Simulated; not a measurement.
# BiF3: energies, forces and stress near the listed structure

A set of self-consistent runs on BiF3 under moves of single atoms, random distortions, distortions that keep the symmetry, other functionals, to map its energy surface near the listed cell.

Method: DFT PBEsol, scalar-relativistic, plane waves, PAW.

1 further run of the same task is left out (set aside as unsound or not needed).

**1. The system as given**

Symmetry: Fm-3m, No. 225, cubic system. The conventional cell has a = 5.785 Å, b = 5.785 Å, c = 5.785 Å, α = 90.00°, β = 90.00°, γ = 90.00°. Bi (site symmetry m-3m) has 8 F at 2.51 Å as nearest neighbours. Around F (site symmetry m-3m) lie 8 F at 2.51 Å. F (site symmetry -43m) is surrounded by 4 Bi at 2.51 Å and 4 F at 2.51 Å.

As a file:

```cif
data_structure
_symmetry_space_group_name_H-M 'P 1'
_symmetry_Int_Tables_number 1
_cell_length_a 4.0908
_cell_length_b 4.0908
_cell_length_c 4.0908
_cell_angle_alpha 60.000
_cell_angle_beta 60.000
_cell_angle_gamma 60.000
_cell_volume 48.41
loop_
_atom_site_label
_atom_site_type_symbol
_atom_site_fract_x
_atom_site_fract_y
_atom_site_fract_z
_atom_site_occupancy
Bi1 Bi 0.00000 0.00000 0.00000 1
F1 F 0.50000 0.50000 0.50000 1
F2 F 0.25000 0.25000 0.25000 1
F3 F 0.75000 0.75000 0.75000 1
```

The structure comes from the Crystallography Open Database.

**2. Functional and cell changed: r2SCAN**

What differs from the listed cell: strain xx, yy, zz, yz, xz, xy = +0.6, +0.6, +0.6, +0.0, +0.0, +0.0 %.

Contents of input.yaml:

```yaml
crystal:
  lattice:
    - [0.0, 2.9094562965, 2.9094562965]
    - [2.9094562965, 0.0, 2.9094562965]
    - [2.9094562965, 2.9094562965, 0.0]
  atoms:
    - { symbol: Bi, position: [0.0, 0.0, 0.0] }
    - { symbol: F, position: [0.5, 0.5, 0.5] }
    - { symbol: F, position: [0.25, 0.25, 0.25] }
    - { symbol: F, position: [0.75, 0.75, 0.75] }
basis:
  ecutwfc: 500
kpoints:
  mp_grid: { grid: [8, 8, 8] }
hamiltonian:
  xc: r2scan
scf:
  occupations: { method: gaussian, width: 0.02 }
output:
  forces: true
  stress: true
  eigenvalues: true
  populations: true
```

Launch:

```
> dft run input.yaml --threads 1 --pin off --max-ram 1331MiB --backend cpu --events-out ev --progress --plain --runs-dir out
```

The program printed (excerpt; [...] marks lines left out):

```text
Warning: RAYON_NUM_THREADS=1 ignored (pool sized by the plan → 1); use --threads N
[...]
Pseudopotentials: kind: paw
Pseudopotential: Bi, paw, valence charge 15, recommended cutoff 500 eV (meta_gga), Bi.paw
Pseudopotential: F, paw, valence charge 7, recommended cutoff 500 eV (meta_gga), F.paw
Functional definition: r2SCAN
[...]
Crystal: 4 atoms, lattice volume = 49.257 Å³
Basis set: ecut = 500 eV, 1243 PW (Γ), exchange–correlation on 128×128×128 points (64 copies of the dense FFT grid, shifted against one another)
Bands: 22, of which v1, the nominal top of the filled ones, is band 18 counted from 1 (17 counted from 0)
Symmetry: 48 space group operations
Space group: Fm-3m (ITA 225), of the structure as read, at distance tolerance 3.7e-5 Å
k-points: 29 of 512
[...]
SCF iter   1: F=—  HF=-14841.091570 eV  |F-HF|=—  |Δ(HF+E_count)|=         —  Δρ=1.41e-2  dr2=1.02e-1  dr2_τ=1.03e-1  ethr=1.77e-3  ⟨swp⟩=5.8  Hψ=2884  notcnv=0
[...]
SCF iter   7: F=-14841.110337 eV  HF=-14841.110337 eV  |F-HF|=1.10e-8  |Δ(HF+E_count)|=   3.89e-8  Δρ=1.04e-5  dr2=3.03e-8  dr2_τ=2.53e-9  ethr=2.78e-10  ⟨swp⟩=3.8  Hψ=2848  notcnv=0
[...]
SCF converged after 7 iterations
Free energy (F): -14841.110337 eV
[...]
E sigma→0 (E₀):  -14841.110337 eV
Fermi energy:    9.871190 eV
[...]
--- Forces (eV/Å), atoms counted from 1 ---
  atom   1  Bi    -0.00000000     0.00000000     0.00000000
  atom   2  F      0.00000000     0.00000000    -0.00000000
  atom   3  F      0.00000000     0.00000000    -0.00000000
  atom   4  F     -0.00000000     0.00000000     0.00000000
[...]
--- Stress (GPa, compression-positive) ---
       -7.442858      -0.000000       0.000000
        0.000000      -7.442858       0.000000
       -0.000000       0.000000      -7.442858
  P = ⅓ Tr σ = -7.4429 GPa (-74.429 kbar)
--- Band table (eV; the first three rows and the last of 29) ---
  k-point 0: bands = ["-15.5849", "-14.9100", "-14.9100", "-14.9100", "-14.8840", "-14.8840", "-14.6570", "-12.5903", "0.0970", "4.2663", "4.2663", "4.2663", "4.7300", "4.7300", "4.7300", "6.5919", "6.5919", "6.5919", "13.9373", "13.9373", "13.9373", "22.2149"]
[...]
--- Löwdin populations: 4 sites ---
  site symbol       q [e]
     0     Bi     13.1577
     1      F      7.6482
     2      F      7.5369
     3      F      7.5369
  spilling = 0.003341 (of n_electrons = 36.000000)
```

It took 6 s on 1 thread of an x86-64 CPU, shared host; peak memory 0.53 GiB.

Site by site:

```
atom  Löwdin electrons
 Bi1             13.16
  F2              7.65
  F3              7.54
  F4              7.54
```

**3. A random distortion, cell strained**

Against the listed cell: strain xx, yy, zz, yz, xz, xy = -1.9, -2.9, -6.6, -3.0, +1.0, -1.5 %; atoms moved by 0.25 Å root mean square, at most 0.30 Å.

Contents of input.yaml:

```yaml
crystal:
  lattice:
    - [-0.0145500295, 2.7212604875, 2.615013453]
    - [2.867426092, -0.130284956, 2.7307483795]
    - [2.7949652095, 2.7645345315, -0.0578240735]
  atoms:
    - { symbol: Bi, position: [0.0572485437, -0.0629872262, 0.0430608611] }
    - { symbol: F, position: [0.4550187544, 0.4701778646, 0.5408086011] }
    - { symbol: F, position: [0.2143769554, 0.3335445007, 0.2214915389] }
    - { symbol: F, position: [0.7733557465, 0.7592648609, 0.6946389988] }
basis:
  ecutwfc: 420
kpoints:
  mp_grid: { grid: [8, 8, 8] }
hamiltonian:
  xc: pbesol
scf:
  occupations: { method: gaussian, width: 0.02 }
output:
  forces: true
  stress: true
  eigenvalues: true
```

Launch:

```
> dft run input.yaml --threads 1 --pin off --max-ram 1331MiB --backend cpu --events-out ev --progress --plain --runs-dir out
```

The program printed (excerpt; [...] marks lines left out):

```text
Warning: RAYON_NUM_THREADS=1 ignored (pool sized by the plan → 1); use --threads N
[...]
[... 1 set-up line as earlier in the session ...]
Pseudopotential: Bi, paw, valence charge 15, recommended cutoff 420 eV (normal), Bi.paw
Pseudopotential: F, paw, valence charge 7, recommended cutoff 420 eV (normal), F.paw
Functional definition: PBEsol
[...]
Crystal: 4 atoms, lattice volume = 43.012 Å³
Basis set: ecut = 420 eV, 843 PW (Γ), exchange–correlation on 54×54×54 points (8 copies of the dense FFT grid, shifted against one another)
Bands: 22, of which v1, the nominal top of the filled ones, is band 18 counted from 1 (17 counted from 0)
Symmetry: 1 space group operations
Space group: P1 (ITA 1), of the structure as read, at distance tolerance 3.5e-5 Å
k-points: 260 of 512 (time reversal used)
[...]
SCF iter   1: F=—  HF=-14642.701406 eV  |F-HF|=—  |Δ(HF+E_count)|=         —  Δρ=1.81e-2  dr2=8.75e-2  ethr=1.77e-3  ⟨swp⟩=5.5  Hψ=25746  notcnv=0
[...]
SCF iter   6: F=-14642.677184 eV  HF=-14642.677184 eV  |F-HF|=1.34e-8  |Δ(HF+E_count)|=   7.75e-8  Δρ=1.13e-5  dr2=1.60e-8  ethr=2.78e-10  ⟨swp⟩=7.0  Hψ=28081  notcnv=0
[...]
SCF converged after 6 iterations
Free energy (F): -14642.677184 eV
[...]
E sigma→0 (E₀):  -14642.677184 eV
Fermi energy:    12.381410 eV
[...]
--- Forces (eV/Å), atoms counted from 1 ---
  atom   1  Bi     0.41413530    -1.70292835     1.88132030
  atom   2  F     -0.37838859    -0.57565087     1.83569824
  atom   3  F     -2.02274897     1.75154460    -2.41136173
  atom   4  F      1.98700823     0.52709195    -1.30577720
[...]
--- Stress (GPa, compression-positive) ---
       31.715506       1.491778      -1.707784
        1.491778      25.638135       3.158069
       -1.707785       3.158073      26.815282
  P = ⅓ Tr σ = 28.0563 GPa (280.563 kbar)
--- Band table (eV; the first three rows and the last of 260) ---
[... band rows left out ...]
[...]
```

It took 23 s on 1 thread of an x86-64 CPU, shared host; peak memory 0.57 GiB.

**4. A change within the space group**

Against the listed cell: strain xx, yy, zz, yz, xz, xy = +4.8, +4.8, +4.8, +0.0, +0.0, +0.0 %.

Contents of input.yaml:

```yaml
crystal:
  lattice:
    - [0.0, 3.0307740375, 3.0307740375]
    - [3.0307740375, 0.0, 3.0307740375]
    - [3.0307740375, 3.0307740375, 0.0]
  atoms:
    - { symbol: Bi, position: [0.0, 0.0, 0.0] }
    - { symbol: F, position: [0.5, 0.5, 0.5] }
    - { symbol: F, position: [0.25, 0.25, 0.25] }
    - { symbol: F, position: [0.75, 0.75, 0.75] }
basis:
  ecutwfc: 420
kpoints:
  mp_grid: { grid: [8, 8, 8] }
hamiltonian:
  xc: pbesol
scf:
  occupations: { method: gaussian, width: 0.02 }
output:
  forces: true
  stress: true
  eigenvalues: true
```

Launch:

```
> dft run input.yaml --threads 1 --pin off --max-ram 1331MiB --backend cpu --events-out ev --progress --plain --runs-dir out
```

The program printed (excerpt; [...] marks lines left out):

```text
Warning: RAYON_NUM_THREADS=1 ignored (pool sized by the plan → 1); use --threads N
[...]
[... 4 set-up lines as earlier in the session ...]
[...]
Crystal: 4 atoms, lattice volume = 55.679 Å³
Basis set: ecut = 420 eV, 1067 PW (Γ), exchange–correlation on 60×60×60 points (8 copies of the dense FFT grid, shifted against one another)
Bands: 22, of which v1, the nominal top of the filled ones, is band 18 counted from 1 (17 counted from 0)
[... 1 set-up line as earlier in the session ...]
Space group: Fm-3m (ITA 225), of the structure as read, at distance tolerance 3.8e-5 Å
k-points: 29 of 512
[...]
SCF iter   1: F=—  HF=-14643.204001 eV  |F-HF|=—  |Δ(HF+E_count)|=         —  Δρ=1.81e-2  dr2=1.33e-1  ethr=1.77e-3  ⟨swp⟩=6.3  Hψ=2924  notcnv=0
[...]
SCF iter   6: F=-14643.171666 eV  HF=-14643.171666 eV  |F-HF|=6.04e-10  |Δ(HF+E_count)|=   4.52e-7  Δρ=2.98e-6  dr2=2.53e-9  ethr=2.78e-10  ⟨swp⟩=7.0  Hψ=3120  notcnv=0
[...]
SCF converged after 6 iterations
Free energy (F): -14643.171666 eV
[...]
E sigma→0 (E₀):  -14643.171666 eV
Fermi energy:    7.808111 eV
[...]
--- Forces (eV/Å), atoms counted from 1 ---
  atom   1  Bi    -0.00000000     0.00000000    -0.00000000
  atom   2  F      0.00000000    -0.00000000    -0.00000000
  atom   3  F      0.00000000    -0.00000000    -0.00000000
  atom   4  F      0.00000000    -0.00000000    -0.00000000
[...]
--- Stress (GPa, compression-positive) ---
      -17.364097      -0.000000       0.000000
       -0.000000     -17.364097       0.000000
        0.000000      -0.000000     -17.364097
  P = ⅓ Tr σ = -17.3641 GPa (-173.641 kbar)
--- Band table (eV; the first three rows and the last of 29) ---
[... band rows left out ...]
[...]
```

Wall time 3.5 s (1 thread of an x86-64 CPU, shared host); peak memory 0.4 GiB.

**5. One atom moved**

Against the listed cell: atom 4 (F) moved by 0.23 Å.

Contents of input.yaml:

```yaml
crystal:
  lattice:
    - [0.0, 2.89265, 2.89265]
    - [2.89265, 0.0, 2.89265]
    - [2.89265, 2.89265, 0.0]
  atoms:
    - { symbol: Bi, position: [0.0, 0.0, 0.0] }
    - { symbol: F, position: [0.5, 0.5, 0.5] }
    - { symbol: F, position: [0.25, 0.25, 0.25] }
    - { symbol: F, position: [0.7111083263, 0.7888916737, 0.7888916737] }
basis:
  ecutwfc: 420
kpoints:
  mp_grid: { grid: [8, 8, 8] }
hamiltonian:
  xc: pbesol
scf:
  occupations: { method: gaussian, width: 0.02 }
output:
  forces: true
  stress: true
  eigenvalues: true
```

Launch:

```
> dft run input.yaml --threads 1 --pin off --max-ram 1331MiB --backend cpu --events-out ev --progress --plain --runs-dir out
```

The program printed (excerpt; [...] marks lines left out):

```text
Warning: RAYON_NUM_THREADS=1 ignored (pool sized by the plan → 1); use --threads N
[...]
[... 4 set-up lines as earlier in the session ...]
[...]
Crystal: 4 atoms, lattice volume = 48.408 Å³
Basis set: ecut = 420 eV, 941 PW (Γ), exchange–correlation on 60×60×60 points (8 copies of the dense FFT grid, shifted against one another)
Bands: 22, of which v1, the nominal top of the filled ones, is band 18 counted from 1 (17 counted from 0)
Symmetry: 4 space group operations
Space group: Imm2 (ITA 44), of the structure as read, at distance tolerance 3.6e-5 Å
k-points: 95 of 512 (time reversal used)
[...]
SCF iter   1: F=—  HF=-14643.652773 eV  |F-HF|=—  |Δ(HF+E_count)|=         —  Δρ=1.88e-2  dr2=1.18e-1  ethr=1.77e-3  ⟨swp⟩=6.3  Hψ=9472  notcnv=0
[...]
SCF iter   6: F=-14643.621269 eV  HF=-14643.621269 eV  |F-HF|=1.73e-9  |Δ(HF+E_count)|=   1.31e-7  Δρ=8.53e-6  dr2=2.21e-8  ethr=2.78e-10  ⟨swp⟩=6.9  Hψ=10121  notcnv=0
[...]
SCF converged after 6 iterations
Free energy (F): -14643.621269 eV
[...]
E sigma→0 (E₀):  -14643.621269 eV
Fermi energy:    10.173386 eV
[...]
--- Forces (eV/Å), atoms counted from 1 ---
  atom   1  Bi     0.02037376     0.00000000    -0.00000000
  atom   2  F      0.64254090     0.00000000    -0.00000000
  atom   3  F      0.43475131    -0.00000000     0.00000000
  atom   4  F     -1.09798827     0.00000000    -0.00000000
[...]
--- Stress (GPa, compression-positive) ---
       -4.850635       0.000000      -0.000000
        0.000000      -4.594847      -2.601111
       -0.000000      -2.601111      -4.594847
  P = ⅓ Tr σ = -4.6801 GPa (-46.801 kbar)
--- Band table (eV; the first three rows and the last of 95) ---
[... band rows left out ...]
[...]
```

Wall time 12 s (1 thread of an x86-64 CPU, shared host); peak memory 0.44 GiB.

Sizes of the forces (eV/Å): Bi1 0.02, F2 0.64, F3 0.43, F4 1.10.

**6. Another functional, on a distorted cell: r2SCAN**

The change: strain xx, yy, zz, yz, xz, xy = +3.2, +3.2, +3.2, +0.0, +0.0, +0.0 %.

Contents of input.yaml:

```yaml
crystal:
  lattice:
    - [0.0, 2.9856486975, 2.9856486975]
    - [2.9856486975, 0.0, 2.9856486975]
    - [2.9856486975, 2.9856486975, 0.0]
  atoms:
    - { symbol: Bi, position: [0.0, 0.0, 0.0] }
    - { symbol: F, position: [0.5, 0.5, 0.5] }
    - { symbol: F, position: [0.25, 0.25, 0.25] }
    - { symbol: F, position: [0.75, 0.75, 0.75] }
basis:
  ecutwfc: 500
kpoints:
  mp_grid: { grid: [8, 8, 8] }
hamiltonian:
  xc: r2scan
scf:
  occupations: { method: gaussian, width: 0.02 }
output:
  forces: true
  stress: true
  eigenvalues: true
```

Launch:

```
> dft run input.yaml --threads 1 --pin off --max-ram 1331MiB --backend cpu --events-out ev --progress --plain --runs-dir out
```

The program printed (excerpt; [...] marks lines left out):

```text
Warning: RAYON_NUM_THREADS=1 ignored (pool sized by the plan → 1); use --threads N
[...]
[... 4 set-up lines as earlier in the session ...]
[...]
Crystal: 4 atoms, lattice volume = 53.229 Å³
Basis set: ecut = 500 eV, 1363 PW (Γ), exchange–correlation on 128×128×128 points (64 copies of the dense FFT grid, shifted against one another)
Bands: 22, of which v1, the nominal top of the filled ones, is band 18 counted from 1 (17 counted from 0)
[... 2 set-up lines as earlier in the session ...]
k-points: 29 of 512
[...]
SCF iter   1: F=—  HF=-14840.823122 eV  |F-HF|=—  |Δ(HF+E_count)|=         —  Δρ=1.46e-2  dr2=1.23e-1  dr2_τ=9.56e-2  ethr=1.77e-3  ⟨swp⟩=5.7  Hψ=2872  notcnv=0
[...]
SCF iter   7: F=-14840.829246 eV  HF=-14840.829246 eV  |F-HF|=8.49e-9  |Δ(HF+E_count)|=   1.17e-7  Δρ=1.38e-5  dr2=5.54e-8  dr2_τ=4.27e-9  ethr=2.78e-10  ⟨swp⟩=3.9  Hψ=2905  notcnv=0
[...]
SCF converged after 7 iterations
Free energy (F): -14840.829246 eV
[...]
E sigma→0 (E₀):  -14840.829246 eV
Fermi energy:    8.551092 eV
[...]
--- Forces (eV/Å), atoms counted from 1 ---
  atom   1  Bi    -0.00000000     0.00000000    -0.00000000
  atom   2  F      0.00000000     0.00000000     0.00000000
  atom   3  F      0.00000000     0.00000000     0.00000000
  atom   4  F      0.00000000     0.00000000     0.00000000
[...]
--- Stress (GPa, compression-positive) ---
      -14.645142       0.000000       0.000000
        0.000000     -14.645142      -0.000000
       -0.000000       0.000000     -14.645142
  P = ⅓ Tr σ = -14.6451 GPa (-146.451 kbar)
--- Band table (eV; the first three rows and the last of 29) ---
[... band rows left out ...]
[...]
```

Wall time 8.5 s (1 thread of an x86-64 CPU, shared host); peak memory 0.53 GiB.

**7. Another functional, on a distorted cell: r2SCAN**

The change: strain xx, yy, zz, yz, xz, xy = -3.8, -3.8, -3.8, +0.0, +0.0, +0.0 %.

input.yaml: that of step 6 with these lines changed.

```diff
@@ -2,5 +2,5 @@
   lattice:
-    - [0.0, 2.9856486975, 2.9856486975]
-    - [2.9856486975, 0.0, 2.9856486975]
-    - [2.9856486975, 2.9856486975, 0.0]
+    - [0.0, 2.78330783, 2.78330783]
+    - [2.78330783, 0.0, 2.78330783]
+    - [2.78330783, 2.78330783, 0.0]
   atoms:
@@ -22 +22,2 @@
   eigenvalues: true
+  populations: true
```

Launch:

```
> dft run input.yaml --threads 1 --pin off --max-ram 1331MiB --backend cpu --events-out ev --progress --plain --runs-dir out
```

The program printed (excerpt; [...] marks lines left out):

```text
Warning: RAYON_NUM_THREADS=1 ignored (pool sized by the plan → 1); use --threads N
[...]
[... 4 set-up lines as earlier in the session ...]
[...]
Crystal: 4 atoms, lattice volume = 43.123 Å³
Basis set: ecut = 500 eV, 1067 PW (Γ), exchange–correlation on 120×120×120 points (64 copies of the dense FFT grid, shifted against one another)
Bands: 22, of which v1, the nominal top of the filled ones, is band 18 counted from 1 (17 counted from 0)
[... 1 set-up line as earlier in the session ...]
Space group: Fm-3m (ITA 225), of the structure as read, at distance tolerance 3.5e-5 Å
k-points: 29 of 512
[...]
SCF converged after 8 iterations
Free energy (F): -14841.044421 eV
[...]
E sigma→0 (E₀):  -14841.044421 eV
Fermi energy:    12.427309 eV
[...]
--- Forces (eV/Å), atoms counted from 1 ---
  atom   1  Bi    -0.00000000     0.00000000     0.00000000
  atom   2  F      0.00000000     0.00000000    -0.00000000
  atom   3  F     -0.00000000     0.00000000    -0.00000000
  atom   4  F     -0.00000000     0.00000000    -0.00000000
[...]
--- Stress (GPa, compression-positive) ---
       13.456657      -0.000000       0.000000
       -0.000000      13.456657      -0.000000
        0.000000       0.000000      13.456657
  P = ⅓ Tr σ = 13.4567 GPa (134.567 kbar)
--- Band table (eV; the first three rows and the last of 29) ---
[... band rows left out ...]
[...]
--- Löwdin populations: 4 sites ---
  site symbol       q [e]
     0     Bi     13.1764
     1      F      7.6466
     2      F      7.5255
     3      F      7.5255
  spilling = 0.003501 (of n_electrons = 36.000000)
```

It took 9.1 s on 1 thread of an x86-64 CPU, shared host; peak memory 0.46 GiB.

Per atom:

```
atom  Löwdin electrons
 Bi1             13.18
  F2              7.65
  F3              7.53
  F4              7.53
```

**8. A single atom displaced**

What differs from the listed cell: atom 1 (Bi) moved by 0.04 Å.

Contents of input.yaml:

```yaml
crystal:
  lattice:
    - [0.0, 2.89265, 2.89265]
    - [2.89265, 0.0, 2.89265]
    - [2.89265, 2.89265, 0.0]
  atoms:
    - { symbol: Bi, position: [0.0079909426, -0.0109155964, -0.0037664425] }
    - { symbol: F, position: [0.5, 0.5, 0.5] }
    - { symbol: F, position: [0.25, 0.25, 0.25] }
    - { symbol: F, position: [0.75, 0.75, 0.75] }
basis:
  ecutwfc: 420
kpoints:
  mp_grid: { grid: [8, 8, 8] }
hamiltonian:
  xc: pbesol
scf:
  occupations: { method: gaussian, width: 0.02 }
output:
  forces: true
  stress: true
  eigenvalues: true
```

Launch:

```
> dft run input.yaml --threads 1 --pin off --max-ram 1331MiB --backend cpu --events-out ev --progress --plain --runs-dir out
```

The program printed (excerpt; [...] marks lines left out):

```text
Warning: RAYON_NUM_THREADS=1 ignored (pool sized by the plan → 1); use --threads N
[...]
[... 4 set-up lines as earlier in the session ...]
[...]
Crystal: 4 atoms, lattice volume = 48.408 Å³
Basis set: ecut = 420 eV, 941 PW (Γ), exchange–correlation on 60×60×60 points (8 copies of the dense FFT grid, shifted against one another)
Bands: 22, of which v1, the nominal top of the filled ones, is band 18 counted from 1 (17 counted from 0)
[... 1 set-up line as earlier in the session ...]
Space group: P1 (ITA 1), of the structure as read, at distance tolerance 3.6e-5 Å
k-points: 260 of 512 (time reversal used)
[...]
SCF iter   1: F=—  HF=-14643.777546 eV  |F-HF|=—  |Δ(HF+E_count)|=         —  Δρ=1.87e-2  dr2=1.16e-1  ethr=1.77e-3  ⟨swp⟩=6.3  Hψ=25764  notcnv=0
[...]
SCF iter   6: F=-14643.746358 eV  HF=-14643.746358 eV  |F-HF|=6.90e-9  |Δ(HF+E_count)|=   1.44e-7  Δρ=4.37e-6  dr2=8.59e-9  ethr=2.44e-10  ⟨swp⟩=4.0  Hψ=27965  notcnv=0
[...]
SCF converged after 6 iterations
Free energy (F): -14643.746358 eV
[...]
E sigma→0 (E₀):  -14643.746358 eV
Fermi energy:    10.132422 eV
[...]
--- Forces (eV/Å), atoms counted from 1 ---
  atom   1  Bi    -0.13115455     0.03749465    -0.02596018
  atom   2  F      0.13116015    -0.03762558     0.02604478
  atom   3  F     -0.00026298     0.00063795    -0.00086489
  atom   4  F      0.00006661    -0.00048355     0.00075317
[...]
--- Stress (GPa, compression-positive) ---
       -6.037826      -0.021702       0.015034
       -0.021702      -6.007786      -0.004380
        0.015034      -0.004380      -6.006364
  P = ⅓ Tr σ = -6.0173 GPa (-60.173 kbar)
--- Band table (eV; the first three rows and the last of 260) ---
[... band rows left out ...]
[...]
```

Run time: 26 s. Hardware: 1 thread of an x86-64 CPU, shared host; peak memory 0.59 GiB.

**9. Results**

| step | case | energy (meV/atom) | pressure (GPa) | largest force (eV/Å) | gap on the mesh (eV) |
| --- | --- | --- | --- | --- | --- |
| 2 | functional and cell changed: r2SCAN | n/a | -7.4 | 0.00 | 4.55 |
| 3 | a random distortion, cell strained | +0.0 | 28.1 | 3.60 | 4.06 |
| 4 | a change within the space group | -123.6 | -17.4 | 0.00 | 3.18 |
| 5 | one atom moved | -236.0 | -4.7 | 1.10 | 3.79 |
| 6 | another functional, on a distorted cell: r2SCAN | n/a | -14.6 | 0.00 | 4.07 |
| 7 | another functional, on a distorted cell: r2SCAN | n/a | 13.5 | 0.00 | 5.35 |
| 8 | a single atom displaced | -267.3 | -6.0 | 0.14 | 3.93 |

Energies are counted from step 3, with the smearing taken to zero. Other atoms or functionals have another zero of energy (n/a). 

In words: Among the distorted cells of the listed formula and level the largest force, 3.60 eV/Å, acts on F3 in step 3. Among the distorted cells of the listed formula and level the gap runs from 3.18 eV to 4.06 eV. Spin-orbit coupling is left out, which matters for the bands of Bi.

These are semilocal Kohn-Sham gaps, which aren't the measured quantity. Such gaps usually fall short of the measured ones; spin-orbit coupling, left out here, narrows gaps with Bi, so the two errors partly cancel.
